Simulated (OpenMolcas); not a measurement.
**Pa⁴⁺ among point charges: CASSCF levels and susceptibility**

Aim: the splitting of the states of Pa⁴⁺ in the field of 7 point charges, its lowest levels with spin-orbit coupling and its magnetic susceptibility.

Method: state-averaged CASSCF, spin-orbit coupling by RASSI with atomic mean-field integrals. Code: OpenMolcas 26.06.

## 1. What is computed

```
Species                           : Pa⁴⁺ (protactinium, Z = 91, 87 electrons)
Basis                             : ANO-RCC-VDZP [8s7p5d3f1g], 84 functions
Scalar Hamiltonian                : DKH2, point nucleus
Inactive shells                   : 1s 2s 2p 3s 3p 3d 4s 4p 4d 4f 5s 5p 5d 6s 6p
Active space                      : 1 electron in 7 orbitals (5f)
Some configurations of this space : 5f
Orbitals                          : optimised for the highest spin of each parity, averaged over all roots
```

Outer shells as boxes (Hund's rule):

5f
```
5f [↑ ][  ][  ][  ][  ][  ][  ]
```

The ion sits among 7 point charges of -1.5 e arranged as a pentagonal bipyramid (D5h), 2.32 Å from the ion, with the axial distance 2.413 Å.

The work runs as a chain of OpenMolcas steps in one folder; each step below is one input file. Labels, J, g values, rates, χT and fits are worked out afterwards by a script from the matrices that RASSI stores.

## 2. One- and two-electron integrals

Input file a.inp:

```
&GATEWAY
Coord
1

Pa 0.0 0.0 0.0
Basis=ANO-RCC-VDZP
Group=NoSym
NoMove
AngMom=0.0 0.0 0.0
AMFI
XField
7 Angstrom 0
2.320000 0.000000 0.000000 -1.500000
0.716919 2.206451 0.000000 -1.500000
-1.876919 1.363662 0.000000 -1.500000
-1.876919 -1.363662 0.000000 -1.500000
0.716919 -2.206451 0.000000 -1.500000
0.000000 0.000000 2.412800 -1.500000
0.000000 0.000000 -2.412800 -1.500000
&SEWARD
```

Command:

```console
> OMP_NUM_THREADS=1 MOLCAS_MEM=2252 MOLCAS_PROJECT=a pymolcas a.inp > a.log
```

Log:

```text
Basis set label: PA.ANO-RCC...8S7P5D3F1G.

      Electronic valence basis set:
      ------------------
      Associated Effective Charge  91.000000 au
      Associated Actual Charge     91.000000 au
      Nuclear Model: Point charge

      Shell  nPrim  nBasis  Cartesian Spherical Contaminant
         s      27       8        X
         p      24       7        X
         d      18       5                 X
         f      14       3                 X
         g       6       1                 X
                  Relativistic Douglas-Kroll-Hess integrals:
                    - DKH order of Hamiltonian: 2
                    - DKH order of Properties : 0
                  Atomic mean-field integrals
```

## 3. Reference wave functions, doublets, 7 roots

Input file a.inp:

```
&RASSCF
FileOrb=start.orb
Symmetry=1
Spin=2
nActEl=1 0 0
Inactive=43
Ras2=7
CIRoot=7 7 1
SDav=7
CIMx=300
Iter=120 100
PrWF=0.3
OrbListing=Nothing
MaxOrb=0
>>> COPY $Project.JobIph JOB001
```

start.orb holds the contracted functions of the basis, ordered by shell, or the orbitals of the step before.

Log (excerpt; [...] marks lines left out):

```text
[...]
      Number of active orbitals                  7
[...]
      Spin quantum number                      0.5
[...]
      Active orbitals                            7
[...]
      Number of CSFs                             7
      Number of root(s) required                 7
[...]
      Convergence after 11 iterations
[...]
      Natural orbitals and occupation numbers for root  1
      sym 1:   0.000000   1.000000   0.000000   0.000000   0.000000  -0.000000   0.000000
      Natural orbitals and occupation numbers for root  2
      sym 1:   0.000000   1.000000  -0.000000  -0.000000   0.000000   0.000000  -0.000000
      Natural orbitals and occupation numbers for root  3
      sym 1:  -0.000000  -0.000000  -0.000000  -0.000000   1.000000  -0.000000   0.000000
::    RASSCF root number  1 Total energy: -27184.91208369
::    RASSCF root number  2 Total energy: -27184.91208369
::    RASSCF root number  3 Total energy: -27184.90865243
::    RASSCF root number  4 Total energy: -27184.90865241
::    RASSCF root number  5 Total energy: -27184.90544255
::    RASSCF root number  6 Total energy: -27184.89725971
::    RASSCF root number  7 Total energy: -27184.89725971
```

## 4. RASSI: spin-orbit coupling between the states

Input file a.inp:

```
&RASSI
NrOfJobIphs=1 7
1 2 3 4 5 6 7
IphNames
JOB001
EJob
SpinOrbit
DIPRint=1.0
SOCoupling=1000.0
Subsets=2
Property=9
'ANGMOM' 1 'ANGMOM' 2 'ANGMOM' 3 'MLTPL  1' 1 'MLTPL  1' 2 'MLTPL  1' 3
'AMFI' 1 'AMFI' 2 'AMFI' 3
SOProperty=3
'ANGMOM' 1 'ANGMOM' 2 'ANGMOM' 3
```

Log:

```text
SPIN-FREE ENERGIES:
  (Shifted by EMIN (a.u.) =     -27184.9120836945)

 SF State       Relative EMIN(au)   Rel lowest level(eV)    D:o, cm**(-1)      L_eff

     1             0.0000000000        0.0000000000              0.0000         3.0
     2             0.0000000000        0.0000000000              0.0000         3.0
     3             0.0034312692        0.0933695926            753.0766         3.0
     4             0.0034312830        0.0933699668            753.0796         3.0
     5             0.0066411403        0.1807146351           1457.5618         3.0
     6             0.0148239863        0.4033812161           3253.4889         3.0
     7             0.0148239868        0.4033812302           3253.4890         3.0
     Dipole printing threshold changed to   1.00000000E+00

++ Dipole transition strengths (spin-free states):
   -----------------------------------------------
     for osc. strength at least  1.00000000E+00

  ( Max oscillator strength is only    2.6182560463531793E-006 )
--
Eigenvalues of complex Hamiltonian:
   -----------------------------------
  (Shifted by EMIN (a.u.) =     -27184.9120836945)

 SO State       Relative EMIN(au)   Rel lowest level(eV)    D:o, cm**(-1)     J-value

     1            -0.0154178121        0.0000000000              0.0000         2.1
     2            -0.0154178121        0.0000000000              0.0000         2.1
     3            -0.0118831927        0.0961818924            775.7593         2.5
     4            -0.0118831927        0.0961818924            775.7593         2.5
     5            -0.0053865519        0.2729644940           2201.6071         1.3
     6            -0.0053865519        0.2729644940           2201.6071         1.3
     7             0.0149695203        0.8268814377           6669.2486         3.2
     8             0.0149695203        0.8268814377           6669.2486         3.2
     9             0.0157551721        0.8482601117           6841.6792         2.5
    10             0.0157551721        0.8482601117           6841.6792         2.5
    11             0.0176836081        0.9007355303           7264.9220         3.5
    12             0.0176836081        0.9007355303           7264.9220         3.5
    13             0.0274309218        1.1659734462           9404.2101         1.4
    14             0.0274309218        1.1659734462           9404.2101         1.4
Weights of the five most important spin-orbit-free states for each spin-orbit state.

 SO State  Total energy (au)           Spin-free states, spin, and weights
 -------------------------------------------------------------------------------------------------------
    1        -0.015418       2 0.5  0.3804    1 0.5  0.3804    3 0.5  0.1196    4 0.5  0.1196    5 0.5  0.0000
    2        -0.015418       2 0.5  0.3804    1 0.5  0.3804    3 0.5  0.1196    4 0.5  0.1196    5 0.5  0.0000
    3        -0.011883       5 0.5  0.3735    4 0.5  0.3133    3 0.5  0.3133    2 0.5  0.0000    1 0.5  0.0000
    4        -0.011883       5 0.5  0.3735    4 0.5  0.3133    3 0.5  0.3133    2 0.5  0.0000    1 0.5  0.0000
    5        -0.005387       6 0.5  0.3202    7 0.5  0.3202    1 0.5  0.1798    2 0.5  0.1798    5 0.5  0.0000
    6        -0.005387       6 0.5  0.3202    7 0.5  0.3202    1 0.5  0.1798    2 0.5  0.1798    5 0.5  0.0000
    7         0.014970       3 0.5  0.3804    4 0.5  0.3804    2 0.5  0.1196    1 0.5  0.1196    5 0.5  0.0000
    8         0.014970       3 0.5  0.3804    4 0.5  0.3804    2 0.5  0.1196    1 0.5  0.1196    5 0.5  0.0000
    9         0.015755       1 0.5  0.3202    2 0.5  0.3202    6 0.5  0.1798    7 0.5  0.1798    5 0.5  0.0000
   10         0.015755       1 0.5  0.3202    2 0.5  0.3202    6 0.5  0.1798    7 0.5  0.1798    5 0.5  0.0000
   11         0.017684       5 0.5  0.6265    4 0.5  0.1867    3 0.5  0.1867    7 0.5  0.0000    6 0.5  0.0000
   12         0.017684       5 0.5  0.6265    4 0.5  0.1867    3 0.5  0.1867    7 0.5  0.0000    6 0.5  0.0000
```

Time for these steps: 4.7 s (1 thread of Intel Xeon Platinum 8488C (Sapphire Rapids), shared host).

States without spin-orbit coupling:

```
  state  degeneracy  E (cm-1)  free-ion L (%)
doublet           2         0         F (100)
doublet           2       753         F (100)
doublet           1      1458         F (100)
doublet           2      3253         F (100)
```

With spin-orbit coupling:

```tsv
E (cm-1)	Degeneracy	2S+1	J	abs mJ (%)	g
0.0	2	2	2.50	3/2 (100)	0.00 0.00 2.48
775.8	2	2	2.50	1/2 (100)	0.75 2.60 2.60
2202	2	2	2.57	5/2 (100)	0.00 0.00 4.71
6669	2	2	3.49	3/2 (100)	0.00 0.00 3.52
6842	2	2	3.44	5/2 (100)	0.00 0.00 5.27
7265	2	2	3.49	1/2 (100)	1.25 4.60 4.60
9404	2	2	3.49	7/2 (100)	0.00 0.00 7.98
```

Principal g values are given for doublets only; a zero marks a field direction without first-order Zeeman splitting.

Powder χT (cm³ K/mol): 0.19 at 2 K, 0.20 at 5 K, 0.20 at 10 K, 0.21 at 20 K, 0.23 at 50 K, 0.27 at 100 K, 0.31 at 150 K, 0.35 at 200 K, 0.39 at 250 K, 0.43 at 300 K.

Stevens parameters of the J = 5/2 multiplet, 2202 cm⁻¹ wide (cm⁻¹): B20 = 9.411e+01, B40 = 4.468e+00.

Orbitals of the lowest block (energies include the constant potential of the surroundings):

```
shell     space  energy (hartree)  mean occupation  ⟨r²⟩ (bohr²)
   1s  inactive        -4148.5571            2.000      0.000241
   2s  inactive         -779.1653            2.000       0.00396
   2p  inactive         -655.8644            6.000       0.00350
   3s  inactive         -198.4023            2.000        0.0258
   3p  inactive         -163.3948            6.000        0.0273
   3d  inactive         -129.8549           10.000        0.0230
   4s  inactive          -51.1263            2.000         0.120
   4p  inactive          -39.4296            6.000         0.138
   4d  inactive          -26.5933           10.000         0.152
   4f  inactive          -13.1370           14.000         0.153
   5s  inactive          -11.0170            2.000         0.527
   5p  inactive           -7.2956            6.000         0.658
   5d  inactive           -2.9361           10.000         0.928
   5f      RAS2                              1.000          2.27
   6s  inactive           -0.9845            2.000          2.54
   6p  inactive            0.0658            6.000          3.50
```

## 5. Outcome

| quantity | value |
| --- | --- |
| method | CASSCF |
| spin-free ground state | doublet, 2-fold in its orbital part |
| first state of the same spin within the active space | doublet at 753 cm⁻¹ |
| lowest level | 2-fold, g = 0.00, 0.00, 2.48 |
| next level | 775.8 cm⁻¹ |
| χT at 300 K | 0.43 cm³ K/mol |
| effective moment at 300 K | 1.85 μB |

The spin-free ground state (doublet) comes to 100 % from free-ion F terms and keeps the highest spin of the shell. Point charges carry no covalency, so the field is a model and not that of real ligands.
